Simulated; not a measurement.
# C₇H₇NO₂: a ladder of functionals and wavefunction methods

How much do the methods differ for C₇H₇NO₂? The plan is to run it at one geometry with functionals of several rungs and with coupled cluster, and see how far each lands from CCSD(T) at the basis-set limit for the atomisation energy.

Program: an electronic-structure code, Gaussian basis. Level of theory: functionals in def2-TZVPP, the program's frozen cores in correlated methods. These are calculated values, not measurements.

Plan: LDA (SPW92), PBE-D4, revPBE-D4, BLYP-D4, r2SCAN-D4, B97M-V, PBE0-D4, B3LYP-D4, r2SCANh-D4, r2SCAN0-D4, HSE06-D4, BHLYP-D4, CAM-B3LYP-D4, LC-ωPBE, ωB97X-V, ωB97M-V, B2PLYP, PBE-QIDH; CCSD(T)/def2-SVP; CCSD(T)/def2-TZVPP; MP2/def2-QZVPP; extrapolation to the limit; RPA on PBE.

### 1 Structure used throughout

The geometry comes from an earlier relaxation with PBE0-D4 in a triple-zeta def2 set; it is a stationary point, not always the lowest conformer.

17 atoms, charge 0, spin multiplicity 1.

Atoms are counted from 1 here; the program's logs count them from 0.

Bond lengths: C1–C2 1.498 Å, C1–H11 1.091 Å, C1–H12 1.091 Å, C1–H13 1.094 Å, C2–C3 1.393 Å, C2–C10 1.389 Å, C3–C4 1.387 Å, C3–H14 1.085 Å, C4–C5 1.384 Å, C4–H15 1.083 Å, C5–C6 1.383 Å, C5–H16 1.081 Å, C6–N7 1.467 Å, C6–C10 1.383 Å, N7–O8 1.212 Å, N7–O9 1.212 Å, C10–H17 1.082 Å. Angles: C2–C1–H11 111.3°, C2–C1–H12 111.3°, C2–C1–H13 110.7°, H11–C1–H12 108.4°, H11–C1–H13 107.5°, H12–C1–H13 107.5°, C1–C2–C3 121.0°, C1–C2–C10 120.7°, C3–C2–C10 118.2°, C2–C3–C4 121.4°, C2–C3–H14 119.1°, C4–C3–H14 119.4°, C3–C4–C5 120.3°, C3–C4–H15 119.9°, C5–C4–H15 119.7°, C4–C5–C6 117.9°, C4–C5–H16 122.3°, C6–C5–H16 119.8° and more.

### 2 LDA

This LDA is Slater exchange with PW92 correlation.

Input file in.yaml:

```yaml
crystal:
  periodic: [false, false, false]
  atoms:
    - {symbol: C, position_ang: [1.889371, -1.685416, -0.125884]}
    - {symbol: C, position_ang: [0.739401, -0.735335, -0.257986]}
    - {symbol: C, position_ang: [0.125727, -0.516800, -1.489646]}
    - {symbol: C, position_ang: [-0.921713, 0.381734, -1.626414]}
    - {symbol: C, position_ang: [-1.386046, 1.086433, -0.529512]}
    - {symbol: C, position_ang: [-0.774162, 0.860911, 0.689672]}
    - {symbol: N, position_ang: [-1.254457, 1.592036, 1.867662]}
    - {symbol: O, position_ang: [-2.167670, 2.372618, 1.708349]}
    - {symbol: O, position_ang: [-0.708321, 1.371418, 2.927009]}
    - {symbol: C, position_ang: [0.271031, -0.031280, 0.843818]}
    - {symbol: H, position_ang: [1.811846, -2.504192, -0.843015]}
    - {symbol: H, position_ang: [1.939828, -2.110794, 0.877330]}
    - {symbol: H, position_ang: [2.837870, -1.173266, -0.313716]}
    - {symbol: H, position_ang: [0.475435, -1.064577, -2.358537]}
    - {symbol: H, position_ang: [-1.382600, 0.531536, -2.595362]}
    - {symbol: H, position_ang: [-2.201962, 1.791966, -0.599034]}
    - {symbol: H, position_ang: [0.706403, -0.166994, 1.825267]}
basis:
  gaussian: {orbitals: def2-TZVPP}
hamiltonian: {xc: lda}
output: {orbitals: {seedname: orbitals}}
```

Launch:

```console
$ dft run in.yaml --threads 2 --pin off --events-out ev --progress --plain --max-ram 22528MiB --backend cuda --devices 0, --max-vram 18GiB
```

The program printed (excerpt; [...] marks lines left out):

```text
Functional definition: SPW92
  name "SPW92"
  cite "Dirac, Proc. Camb. Phil. Soc. 26, 376 (1930) doi:10.1017/S0305004100016108"
  cite "Slater, Phys. Rev. 81, 385 (1951) doi:10.1103/PhysRev.81.385"
  cite "Perdew & Wang, Phys. Rev. B 45, 13244 (1992) doi:10.1103/PhysRevB.45.13244"
[...]
2130 factors; their error is unknown
[...]
mean field -12851.70244679 eV, -472.2913537226 hartree, gradient 2.9e-5 eV, S^2 0.000000; 0 other end points of the search recorded, 0 dependent functions left out
reference -12851.70248976 eV, -472.2913553019 hartree; 36, 36 occupied and 372, 372 virtual orbitals, 2130 factors
Total energy: -12851.70248976 eV, -472.2913553019 hartree
```

Run time: 3.7 s. Hardware: 1 × H100 (card shared with other runs) with 2 threads of AMD EPYC 7R13, shared host; peak host memory 0.93 GiB.

With the free atoms at this level, -12756.267 eV in sum, the atomisation energy is 2200.8 kcal/mol. HOMO -6.90 eV, LUMO -3.54 eV.

### 3 PBE-D4 (GGA)

Edit in.yaml of step 2 so:

```diff
@@ -22,3 +22,3 @@
   gaussian: {orbitals: def2-TZVPP}
-hamiltonian: {xc: lda}
-output: {orbitals: {seedname: orbitals}}
+hamiltonian: {xc: pbe, dispersion: d4}
+output: {forces: true, orbitals: {seedname: orbitals}}
```

The command is unchanged.

The program printed (excerpt; [...] marks lines left out):

```text
Functional definition: PBE
  name "PBE"
  cite "Perdew, Burke & Ernzerhof, Phys. Rev. Lett. 77, 3865 (1996) doi:10.1103/PhysRevLett.77.3865"
  parent pbe
[...]
2130 factors; their error is unknown
[...]
mean field -12944.68133973 eV, -475.7082650151 hartree, gradient 7.4e-5 eV, S^2 0.000000; 0 other end points of the search recorded, 0 dependent functions left out
[...]
Atom 13 at     0.475435    -1.064577    -2.358537 Å, force     0.077543    -0.122465    -0.190275 eV/Å
Atom 14 at    -1.382600     0.531536    -2.595362 Å, force    -0.102222     0.031314    -0.218335 eV/Å
Atom 15 at    -2.201962     1.791966    -0.599034 Å, force    -0.180410     0.156883    -0.009810 eV/Å
Atom 16 at     0.706403    -0.166994     1.825267 Å, force     0.092515    -0.028036     0.220367 eV/Å
Dipole moment:     0.393256    -0.523889    -0.719493 e Å
```

Wall time 4 s (1 × H100 (card shared with other runs) with 2 threads of AMD EPYC 7R13, shared host); peak host memory 0.94 GiB.

With the free atoms at this level, -12860.661 eV in sum, the atomisation energy is 1948.8 kcal/mol. HOMO -6.66 eV, LUMO -3.25 eV.

### 4 revPBE-D4 (GGA)

Edit in.yaml of step 3 so:

```diff
@@ -22,3 +22,3 @@
   gaussian: {orbitals: def2-TZVPP}
-hamiltonian: {xc: pbe, dispersion: d4}
-output: {forces: true, orbitals: {seedname: orbitals}}
+hamiltonian: {xc: {name: revPBE}, dispersion: d4}
+output: {orbitals: {seedname: orbitals}}
```

The command is unchanged.

The program printed (excerpt; [...] marks lines left out):

```text
Functional definition: revPBE
  name "revPBE"
  cite "Zhang & Yang, Phys. Rev. Lett. 80, 890 (1998) doi:10.1103/PhysRevLett.80.890"
  cite "Perdew, Burke & Ernzerhof, Phys. Rev. Lett. 77, 3865 (1996) doi:10.1103/PhysRevLett.77.3865"
[...]
2130 factors; their error is unknown
[...]
mean field -12956.25247241 eV, -476.1334962975 hartree, gradient 1.7e-5 eV, S^2 0.000000; 0 other end points of the search recorded, 0 dependent functions left out
reference -12956.25253209 eV, -476.1334984910 hartree; 36, 36 occupied and 372, 372 virtual orbitals, 2130 factors
Total energy: -12957.84715181 eV, -476.1920996846 hartree
```

It took 3.4 s on 1 × H100 (card shared with other runs) with 2 threads of AMD EPYC 7R13, shared host; peak host memory 0.94 GiB.

With the free atoms at this level, -12875.833 eV in sum, the atomisation energy is 1891.3 kcal/mol. HOMO -6.57 eV, LUMO -3.15 eV.

### 5 BLYP-D4 (GGA)

Edit in.yaml of step 4 so:

```diff
@@ -22,3 +22,3 @@
   gaussian: {orbitals: def2-TZVPP}
-hamiltonian: {xc: {name: revPBE}, dispersion: d4}
+hamiltonian: {xc: {name: BLYP}, dispersion: d4}
 output: {orbitals: {seedname: orbitals}}
```

Launched as before.

The program printed (excerpt; [...] marks lines left out):

```text
Functional definition: BLYP
  name "BLYP"
  cite "Becke, Phys. Rev. A 38, 3098 (1988) doi:10.1103/PhysRevA.38.3098"
  cite "Lee, Yang & Parr, Phys. Rev. B 37, 785 (1988) doi:10.1103/PhysRevB.37.785"
[...]
2130 factors; their error is unknown
[...]
mean field -12955.87713653 eV, -476.1197029586 hartree, gradient 2.0e-5 eV, S^2 0.000000; 0 other end points of the search recorded, 0 dependent functions left out
reference -12955.87757635 eV, -476.1197191218 hartree; 36, 36 occupied and 372, 372 virtual orbitals, 2130 factors
Total energy: -12956.95082342 eV, -476.1591602238 hartree
```

Run time: 3.2 s. Hardware: 1 × H100 (card shared with other runs) with 2 threads of AMD EPYC 7R13, shared host; peak host memory 0.94 GiB.

With the free atoms at this level, -12875.570 eV in sum, the atomisation energy is 1876.7 kcal/mol. HOMO -6.56 eV, LUMO -3.13 eV.

### 6 r2SCAN-D4 (meta-GGA)

Edit in.yaml of step 5 so:

```diff
@@ -22,3 +22,3 @@
   gaussian: {orbitals: def2-TZVPP}
-hamiltonian: {xc: {name: BLYP}, dispersion: d4}
-output: {orbitals: {seedname: orbitals}}
+hamiltonian: {xc: r2scan, dispersion: d4}
+output: {forces: true, orbitals: {seedname: orbitals}}
```

The command is unchanged.

The program printed (excerpt; [...] marks lines left out):

```text
Functional definition: r2SCAN
  name "r2SCAN"
  cite "Furness, Kaplan, Ning, Perdew & Sun, J. Phys. Chem. Lett. 11, 8208 (2020) doi:10.1021/acs.jpclett.0c02405"
  cite "Furness, Kaplan, Ning, Perdew & Sun, J. Phys. Chem. Lett. 11, 9248 (2020) doi:10.1021/acs.jpclett.0c03077"
  parent r2scan
[...]
2130 factors; their error is unknown
[...]
Atom 13 at     0.475435    -1.064577    -2.358537 Å, force     0.003977    -0.003719    -0.000688 eV/Å
Atom 14 at    -1.382600     0.531536    -2.595362 Å, force    -0.000329    -0.000986    -0.001518 eV/Å
Atom 15 at    -2.201962     1.791966    -0.599034 Å, force     0.006980    -0.006833     0.001341 eV/Å
Atom 16 at     0.706403    -0.166994     1.825267 Å, force    -0.001224    -0.000942    -0.004577 eV/Å
Dipole moment:     0.407067    -0.542820    -0.746309 e Å
```

Wall time 4.2 s (1 × H100 (card shared with other runs) with 2 threads of AMD EPYC 7R13, shared host); peak host memory 0.97 GiB.

Atomisation energy: 1872.8 kcal/mol (free atoms -12871.752 eV, run apart). HOMO -6.92 eV, LUMO -3.19 eV.

### 7 B97M-V (meta-GGA)

Edit in.yaml of step 6 so:

```diff
@@ -22,3 +22,3 @@
   gaussian: {orbitals: def2-TZVPP}
-hamiltonian: {xc: r2scan, dispersion: d4}
-output: {forces: true, orbitals: {seedname: orbitals}}
+hamiltonian: {xc: {name: B97M-V}}
+output: {orbitals: {seedname: orbitals}}
```

The command is unchanged.

The program printed (excerpt; [...] marks lines left out):

```text
Functional definition: B97M-V
  name "B97M-V"
  cite "Mardirossian & Head-Gordon, J. Chem. Phys. 142, 074111 (2015) doi:10.1063/1.4907719"
  cite "Becke, J. Chem. Phys. 107, 8554 (1997) doi:10.1063/1.475007"
  cite "Vydrov & Van Voorhis, J. Chem. Phys. 133, 244103 (2010) doi:10.1063/1.3521275"
  # Of w^i u^j: cxij and so on, Table III.
[...]
  gx(w, u) = cx00 + cx01*u + cx02*u^2 + (cx10 + cx11*u)*w
[...]
  gos(w, u) = cos00 + cos01*u + cos03*u^3 + cos10*w + cos32*w^3*u^2
[...]
      + integral(e_c_pw_mod_opposite_spin*gos(b97_w_opposite, b97_u_opposite)) + vv10(b, c)
2130 factors; their error is unknown
[...]
mean field -12958.76261833 eV, -476.2257424587 hartree, gradient 6.7e-5 eV, S^2 0.000000; 0 other end points of the search recorded, 0 dependent functions left out
reference -12958.76268349 eV, -476.2257448533 hartree; 36, 36 occupied and 372, 372 virtual orbitals, 2130 factors
Total energy: -12958.76268349 eV, -476.2257448533 hartree
```

It took 3.6 s on 1 × H100 (card shared with other runs) with 2 threads of AMD EPYC 7R13, shared host; peak host memory 1 GiB.

With the free atoms at this level, -12877.954 eV in sum, the atomisation energy is 1863.5 kcal/mol. HOMO -6.88 eV, LUMO -3.09 eV.

### 8 PBE0-D4 (hybrid)

Edit in.yaml of step 7 so:

```diff
@@ -22,3 +22,3 @@
   gaussian: {orbitals: def2-TZVPP}
-hamiltonian: {xc: {name: B97M-V}}
+hamiltonian: {xc: pbe0, dispersion: d4}
 output: {orbitals: {seedname: orbitals}}
```

The command is unchanged.

The program printed (excerpt; [...] marks lines left out):

```text
Functional definition: PBE0
  name "PBE0"
  cite "Adamo & Barone, J. Chem. Phys. 110, 6158 (1999) doi:10.1063/1.478522"
  cite "Perdew, Burke & Ernzerhof, Phys. Rev. Lett. 77, 3865 (1996) doi:10.1103/PhysRevLett.77.3865"
  parent pbe
[...]
2130 factors; their error is unknown
[...]
mean field -12944.89886774 eV, -475.7162590220 hartree, gradient 6.5e-6 eV, S^2 0.000000; 0 other end points of the search recorded, 0 dependent functions left out
reference -12944.89890214 eV, -475.7162602860 hartree; 36, 36 occupied and 372, 372 virtual orbitals, 2130 factors
Total energy: -12945.31044548 eV, -475.7313842249 hartree
```

It took 4.5 s on 1 × H100 (card shared with other runs) with 2 threads of AMD EPYC 7R13, shared host; peak host memory 0.93 GiB.

With the free atoms at this level, -12863.527 eV in sum, the atomisation energy is 1886.0 kcal/mol. HOMO -7.75 eV, LUMO -2.39 eV.

### 9 B3LYP-D4 (hybrid)

B3LYP here takes the VWN-RPA correlation.

Edit in.yaml of step 8 so:

```diff
@@ -22,3 +22,3 @@
   gaussian: {orbitals: def2-TZVPP}
-hamiltonian: {xc: pbe0, dispersion: d4}
-output: {orbitals: {seedname: orbitals}}
+hamiltonian: {xc: {name: B3LYP}, dispersion: d4}
+output: {forces: true, orbitals: {seedname: orbitals}}
```

Launched as before.

The program printed (excerpt; [...] marks lines left out):

```text
Functional definition: B3LYP
  name "B3LYP"
  cite "Stephens, Devlin, Chabalowski & Frisch, J. Phys. Chem. 98, 11623 (1994) doi:10.1021/j100096a001"
  cite "Becke, Phys. Rev. A 38, 3098 (1988) doi:10.1103/PhysRevA.38.3098"
  cite "Lee, Yang & Parr, Phys. Rev. B 37, 785 (1988) doi:10.1103/PhysRevB.37.785"
  cite "Vosko, Wilk & Nusair, Can. J. Phys. 58, 1200 (1980) doi:10.1139/p80-159"
[...]
2130 factors; their error is unknown
[...]
Atom 13 at     0.475435    -1.064577    -2.358537 Å, force    -0.029204     0.041162     0.059904 eV/Å
Atom 14 at    -1.382600     0.531536    -2.595362 Å, force     0.031791    -0.010843     0.065045 eV/Å
Atom 15 at    -2.201962     1.791966    -0.599034 Å, force     0.072682    -0.067511    -0.010112 eV/Å
Atom 16 at     0.706403    -0.166994     1.825267 Å, force    -0.034361     0.003649    -0.097869 eV/Å
Dipole moment:     0.404721    -0.545542    -0.758589 e Å
```

It took 3.2 s on 1 × H100 (card shared with other runs) with 2 threads of AMD EPYC 7R13, shared host; peak host memory 1 GiB.

Atomisation energy: 1858.4 kcal/mol (free atoms -12879.910 eV, run apart). HOMO -7.53 eV, LUMO -2.62 eV.

### 10 r2SCANh-D4 (hybrid)

Edit in.yaml of step 9 so:

```diff
@@ -22,3 +22,3 @@
   gaussian: {orbitals: def2-TZVPP}
-hamiltonian: {xc: {name: B3LYP}, dispersion: d4}
-output: {forces: true, orbitals: {seedname: orbitals}}
+hamiltonian: {xc: {name: r2SCANh}, dispersion: d4}
+output: {orbitals: {seedname: orbitals}}
```

Same command.

The program printed (excerpt; [...] marks lines left out):

```text
Functional definition: r2SCANh
  name "r2SCANh"
  cite "Bursch, Neugebauer, Ehlert & Grimme, J. Chem. Phys. 156, 134105 (2022) doi:10.1063/5.0086040"
  cite "Furness, Kaplan, Ning, Perdew & Sun, J. Phys. Chem. Lett. 11, 8208 (2020) doi:10.1021/acs.jpclett.0c02405"
  cite "Furness, Kaplan, Ning, Perdew & Sun, J. Phys. Chem. Lett. 11, 9248 (2020) doi:10.1021/acs.jpclett.0c03077"
  parent r2scan
[...]
2130 factors; their error is unknown
[...]
mean field -12951.99283923 eV, -475.9769576658 hartree, gradient 2.3e-5 eV, S^2 0.000000; 0 other end points of the search recorded, 0 dependent functions left out
reference -12951.99285088 eV, -475.9769580937 hartree; 36, 36 occupied and 372, 372 virtual orbitals, 2130 factors
Total energy: -12952.12980075 eV, -475.9819909085 hartree
```

Run time: 4.9 s. Hardware: 1 × H100 (card shared with other runs) with 2 threads of AMD EPYC 7R13, shared host; peak host memory 0.96 GiB.

With the free atoms at this level, -12871.783 eV in sum, the atomisation energy is 1852.8 kcal/mol. HOMO -7.31 eV, LUMO -2.87 eV.

### 11 r2SCAN0-D4 (hybrid)

Edit in.yaml of step 10 so:

```diff
@@ -22,3 +22,3 @@
   gaussian: {orbitals: def2-TZVPP}
-hamiltonian: {xc: {name: r2SCANh}, dispersion: d4}
+hamiltonian: {xc: {name: r2SCAN0}, dispersion: d4}
 output: {orbitals: {seedname: orbitals}}
```

Same command.

The program printed (excerpt; [...] marks lines left out):

```text
Functional definition: r2SCAN0
  name "r2SCAN0"
  cite "Bursch, Neugebauer, Ehlert & Grimme, J. Chem. Phys. 156, 134105 (2022) doi:10.1063/5.0086040"
  cite "Furness, Kaplan, Ning, Perdew & Sun, J. Phys. Chem. Lett. 11, 8208 (2020) doi:10.1021/acs.jpclett.0c02405"
  cite "Furness, Kaplan, Ning, Perdew & Sun, J. Phys. Chem. Lett. 11, 9248 (2020) doi:10.1021/acs.jpclett.0c03077"
  parent r2scan
[...]
2130 factors; their error is unknown
[...]
mean field -12950.79555981 eV, -475.9329584585 hartree, gradient 4.0e-5 eV, S^2 0.000000; 0 other end points of the search recorded, 0 dependent functions left out
reference -12950.79556989 eV, -475.9329588288 hartree; 36, 36 occupied and 372, 372 virtual orbitals, 2130 factors
Total energy: -12950.94545902 eV, -475.9384671529 hartree
```

It took 3.4 s on 1 × H100 (card shared with other runs) with 2 threads of AMD EPYC 7R13, shared host; peak host memory 0.96 GiB.

With the free atoms at this level, -12871.848 eV in sum, the atomisation energy is 1824.0 kcal/mol. HOMO -7.88 eV, LUMO -2.37 eV.

### 12 HSE06-D4 (hybrid)

HSE06 is the plane-wave form, built on full-range PBE exchange.

Edit in.yaml of step 11 so:

```diff
@@ -22,3 +22,3 @@
   gaussian: {orbitals: def2-TZVPP}
-hamiltonian: {xc: {name: r2SCAN0}, dispersion: d4}
+hamiltonian: {xc: hse06, dispersion: d4}
 output: {orbitals: {seedname: orbitals}}
```

Same command.

The program printed (excerpt; [...] marks lines left out):

```text
Functional definition: HSE06
  name "HSE06"
  cite "Heyd, Scuseria & Ernzerhof, J. Chem. Phys. 118, 8207 (2003) doi:10.1063/1.1564060"
  cite "Krukau, Vydrov, Izmaylov & Scuseria, J. Chem. Phys. 125, 224106 (2006) doi:10.1063/1.2404663"
  cite "Heyd & Scuseria, J. Chem. Phys. 120, 7274 (2004) doi:10.1063/1.1668634"
  cite "Ernzerhof & Perdew, J. Chem. Phys. 109, 3313 (1998) doi:10.1063/1.476928"
[...]
2130 factors; their error is unknown
141 factors; integrals over basis functions are off by at most 2.6e-7 eV
[...]
mean field -12944.24358065 eV, -475.6921776656 hartree, gradient 1.2e-5 eV, S^2 0.000000; 0 other end points of the search recorded, 0 dependent functions left out
reference -12944.24362651 eV, -475.6921793508 hartree; 36, 36 occupied and 372, 372 virtual orbitals, 2130 factors
Total energy: -12944.62491178 eV, -475.7061913260 hartree
```

Wall time 2.7 s (1 × H100 (card shared with other runs) with 2 threads of AMD EPYC 7R13, shared host); peak host memory 0.95 GiB.

With the free atoms at this level, -12862.756 eV in sum, the atomisation energy is 1887.9 kcal/mol. HOMO -7.35 eV, LUMO -2.77 eV.

### 13 BHLYP-D4 (hybrid)

Edit in.yaml of step 12 so:

```diff
@@ -22,3 +22,3 @@
   gaussian: {orbitals: def2-TZVPP}
-hamiltonian: {xc: hse06, dispersion: d4}
+hamiltonian: {xc: {name: BHLYP}, dispersion: d4}
 output: {orbitals: {seedname: orbitals}}
```

Launched as before.

The program printed (excerpt; [...] marks lines left out):

```text
Functional definition: BHLYP
  name "BHLYP"
  cite "Becke, J. Chem. Phys. 98, 1372 (1993) doi:10.1063/1.464304"
  cite "Becke, Phys. Rev. A 38, 3098 (1988) doi:10.1103/PhysRevA.38.3098"
  cite "Lee, Yang & Parr, Phys. Rev. B 37, 785 (1988) doi:10.1103/PhysRevB.37.785"
[...]
2483 factors; their error is unknown
[...]
mean field -12951.78570667 eV, -475.9693456843 hartree, gradient 4.1e-5 eV, S^2 0.000000; 0 other end points of the search recorded, 0 dependent functions left out
reference -12951.78592183 eV, -475.9693535915 hartree; 36, 36 occupied and 372, 372 virtual orbitals, 2483 factors
Total energy: -12952.33337868 eV, -475.9894722594 hartree
```

Wall time 3.4 s (1 × H100 (card shared with other runs) with 2 threads of AMD EPYC 7R13, shared host); peak host memory 0.95 GiB.

Atomisation energy: 1769.8 kcal/mol (free atoms -12875.588 eV, run apart). HOMO -8.57 eV, LUMO -1.40 eV.

### 14 CAM-B3LYP-D4 (range-separated)

Edit in.yaml of step 13 so:

```diff
@@ -22,3 +22,3 @@
   gaussian: {orbitals: def2-TZVPP}
-hamiltonian: {xc: {name: BHLYP}, dispersion: d4}
+hamiltonian: {xc: {name: CAM-B3LYP}, dispersion: d4}
 output: {orbitals: {seedname: orbitals}}
```

Same command.

The program printed (excerpt; [...] marks lines left out):

```text
Functional definition: CAM-B3LYP
  name "CAM-B3LYP"
  cite "Yanai, Tew & Handy, Chem. Phys. Lett. 393, 51 (2004) doi:10.1016/j.cplett.2004.06.011"
  cite "Iikura, Tsuneda, Yanai & Hirao, J. Chem. Phys. 115, 3540 (2001) doi:10.1063/1.1383587"
  cite "Becke, Phys. Rev. A 38, 3098 (1988) doi:10.1103/PhysRevA.38.3098"
  cite "Lee, Yang & Parr, Phys. Rev. B 37, 785 (1988) doi:10.1103/PhysRevB.37.785"
[...]
  # Exact exchange under (alpha + beta erf(omega r))/r, Becke's under what is left of 1/r.
[...]
2130 factors; their error is unknown
519 factors; integrals over basis functions are off by at most 9.3e-6 eV
[...]
mean field -12953.47913917 eV, -476.0315781811 hartree, gradient 3.1e-5 eV, S^2 0.000000; 0 other end points of the search recorded, 0 dependent functions left out
reference -12953.47929535 eV, -476.0315839204 hartree; 36, 36 occupied and 372, 372 virtual orbitals, 2130 factors
Total energy: -12953.89288379 eV, -476.0467830154 hartree
```

Run time: 3.4 s. Hardware: 1 × H100 (card shared with other runs) with 2 threads of AMD EPYC 7R13, shared host; peak host memory 0.96 GiB.

With the free atoms at this level, -12873.161 eV in sum, the atomisation energy is 1861.7 kcal/mol. HOMO -8.95 eV, LUMO -1.33 eV.

### 15 LC-ωPBE (range-separated)

Edit in.yaml of step 14 so:

```diff
@@ -22,3 +22,3 @@
   gaussian: {orbitals: def2-TZVPP}
-hamiltonian: {xc: {name: CAM-B3LYP}, dispersion: d4}
+hamiltonian: {xc: {name: LC-wPBE}}
 output: {orbitals: {seedname: orbitals}}
```

Same command.

The program printed (excerpt; [...] marks lines left out):

```text
Functional definition: LC-wPBE
  name "LC-wPBE"
  cite "Vydrov & Scuseria, J. Chem. Phys. 125, 234109 (2006) doi:10.1063/1.2409292"
  cite "Heyd & Scuseria, J. Chem. Phys. 120, 7274 (2004) doi:10.1063/1.1668634"
  cite "Ernzerhof & Perdew, J. Chem. Phys. 109, 3313 (1998) doi:10.1063/1.476928"
  cite "Perdew, Burke & Ernzerhof, Phys. Rev. Lett. 77, 3865 (1996) doi:10.1103/PhysRevLett.77.3865"
  parent pbe
[...]
2130 factors; their error is unknown
621 factors; integrals over basis functions are off by at most 1.9e-5 eV
[...]
mean field -12950.68452387 eV, -475.9288779629 hartree, gradient 1.3e-5 eV, S^2 0.000000; 0 other end points of the search recorded, 0 dependent functions left out
reference -12950.68452388 eV, -475.9288779632 hartree; 36, 36 occupied and 372, 372 virtual orbitals, 2130 factors
Total energy: -12950.68452388 eV, -475.9288779632 hartree
```

Wall time 2.5 s (1 × H100 (card shared with other runs) with 2 threads of AMD EPYC 7R13, shared host); peak host memory 0.96 GiB.

Atomisation energy: 1860.6 kcal/mol (free atoms -12870.002 eV, run apart). HOMO -10.23 eV, LUMO -0.25 eV.

(Part 1 of 2 ends here.)
